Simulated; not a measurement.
# Molecular dynamics of NaLa6Ga3S14

The input (input.yaml):

```yaml
accuracy: low
crystal:
  lattice:
    - [10.34288, 0.0, 0.0]
    - [-5.17144, 8.957197, 0.0]
    - [0.0, 0.0, 6.212291]
  atoms:
    - { symbol: Na, position: [0.0, 0.0, 0.738379] }
    - { symbol: La, position: [0.62384, 0.765525, 0.498781] }
    - { symbol: La, position: [0.141685, 0.37616, 0.498781] }
    - { symbol: La, position: [0.234475, 0.858315, 0.498781] }
    - { symbol: La, position: [0.373816, 0.233502, 0.00811] }
    - { symbol: La, position: [0.859686, 0.626184, 0.00811] }
    - { symbol: La, position: [0.766498, 0.140314, 0.00811] }
    - { symbol: Ga, position: [0.6666667, 0.3333333, 0.582873] }
    - { symbol: Ga, position: [0.3333333, 0.6666667, 0.085605] }
    - { symbol: Ga, position: [0.0, 0.0, 0.233291] }
    - { symbol: S, position: [0.901529, 0.419197, 0.732765] }
    - { symbol: S, position: [0.517668, 0.098471, 0.732765] }
    - { symbol: S, position: [0.580803, 0.482332, 0.732765] }
    - { symbol: S, position: [0.098472, 0.579399, 0.236783] }
    - { symbol: S, position: [0.480927, 0.901528, 0.236783] }
    - { symbol: S, position: [0.420601, 0.519073, 0.236783] }
    - { symbol: S, position: [0.856856, 0.091558, 0.448137] }
    - { symbol: S, position: [0.234702, 0.143144, 0.448137] }
    - { symbol: S, position: [0.908442, 0.765298, 0.448137] }
    - { symbol: S, position: [0.151522, 0.909086, 0.995535] }
    - { symbol: S, position: [0.757564, 0.848478, 0.995535] }
    - { symbol: S, position: [0.090914, 0.242436, 0.995535] }
    - { symbol: S, position: [0.3333333, 0.6666667, 0.718068] }
    - { symbol: S, position: [0.6666667, 0.3333333, 0.214972] }
basis:
  ecutwfc: 420.0
kpoints:
  mp_grid: { grid: [1, 1, 2] }
hamiltonian:
  xc: pbe
scf:
  occupations: { method: fermi_dirac, width: 0.05 }
  lower_state_search: "off"
md:
  timestep: 2
  n_steps: 100
  ensemble: nvt_langevin
  temperature: 500.0
  initial_velocities: maxwell_boltzmann
  seed: 950945
  friction: 0.005
```

Run as:

```bash
$ dft run input.yaml --threads 1 --pin off --max-ram 3072MiB --backend cpu --events-out ev --progress --plain --runs-dir out
```

It starts from an unrelaxed structure (largest force component 0.22 eV/Å).

Output, in part (step lines):

```
md step     0: t =     0.00 fs  T =   479.2 K  F+E_penalty+E_count = -63005.02556760 eV  E_kin = 1.486490 eV  (9 SCF iters)
md step     1: t =     2.00 fs  T =   489.3 K  F+E_penalty+E_count = -63005.01517599 eV  E_kin = 1.517945 eV  (7 SCF iters)
md step     2: t =     4.00 fs  T =   473.2 K  F+E_penalty+E_count = -63004.99156834 eV  E_kin = 1.468080 eV  (7 SCF iters)
md step     3: t =     6.00 fs  T =   451.4 K  F+E_penalty+E_count = -63004.95608002 eV  E_kin = 1.400503 eV  (7 SCF iters)
md step     4: t =     8.00 fs  T =   396.2 K  F+E_penalty+E_count = -63004.91087891 eV  E_kin = 1.229001 eV  (7 SCF iters)
md step     5: t =    10.00 fs  T =   358.1 K  F+E_penalty+E_count = -63004.85770362 eV  E_kin = 1.110807 eV  (5 SCF iters)
md step     6: t =    12.00 fs  T =   346.5 K  F+E_penalty+E_count = -63004.79812927 eV  E_kin = 1.074811 eV  (5 SCF iters)
md step     7: t =    14.00 fs  T =   315.7 K  F+E_penalty+E_count = -63004.73441785 eV  E_kin = 0.979278 eV  (5 SCF iters)
[... lines left out ...]
md step   100: t =   200.00 fs  T =   417.3 K  F+E_penalty+E_count = -63003.85131045 eV  E_kin = 1.294592 eV  (7 SCF iters)
```

The steps, from the saved trajectory:

```tsv
time (fs)	T (K)	potential energy less start (eV)
0.0	479	0.000
6.0	451	0.069
12.0	346	0.227
18.0	246	0.416
24.0	223	0.584
30.0	197	0.726
36.0	176	0.828
42.0	191	0.894
48.0	187	0.937
54.0	198	0.975
60.0	185	1.007
66.0	208	1.002
72.0	277	0.957
78.0	322	0.903
84.0	343	0.844
90.0	388	0.823
96.0	400	0.833
102.0	436	0.867
108.0	381	0.919
114.0	327	0.971
120.0	338	1.005
126.0	343	1.021
132.0	346	0.997
138.0	359	0.966
144.0	386	0.922
150.0	406	0.904
156.0	423	0.918
162.0	399	0.956
168.0	394	0.990
174.0	428	0.999
180.0	431	1.013
186.0	447	1.044
192.0	434	1.095
198.0	426	1.153
```

The run went to its last step. The mean temperature of the second half is 21 % below the set value. A run of 0.2 ps of so small a system gives no equilibrium averages. Limits of this set-up: coarse k mesh, low accuracy level.

Mean squared displacements from the first frame to the last, about the centre of mass: Na 0.02 Å², La 0.01 Å², Ga 0.01 Å², S 0.04 Å².

Last frame:

```xyz
24
Lattice="10.3429 0.0000 0.0000 -5.1714 8.9572 0.0000 0.0000 0.0000 6.2123" Properties=species:S:1:pos:R:3
Na -0.036 0.067 4.686
La 2.420 6.932 3.034
La -0.577 3.431 3.119
La -2.138 7.678 3.034
La 2.543 1.997 -0.047
La 5.635 5.408 0.039
La 7.091 1.240 0.067
Ga 5.029 3.105 3.666
Ga -0.064 5.949 0.501
Ga -0.054 0.067 1.401
S 6.962 3.749 4.581
S 4.772 1.038 4.587
S 3.408 4.289 4.691
S -1.950 5.179 1.530
S 0.146 8.080 1.337
S 1.555 4.663 1.536
S 8.413 0.717 2.804
S 1.478 1.228 2.715
S 5.507 6.814 2.407
S -3.217 8.116 5.911
S 3.524 7.637 6.057
S -0.342 2.384 6.101
S -0.058 6.104 4.466
S 5.055 2.699 1.469
```

Time of the run: 17 min on 1 thread of AMD EPYC 7R43 64-Core Processor (Zen 3), with other jobs on the host, peak memory 1.1 GiB.
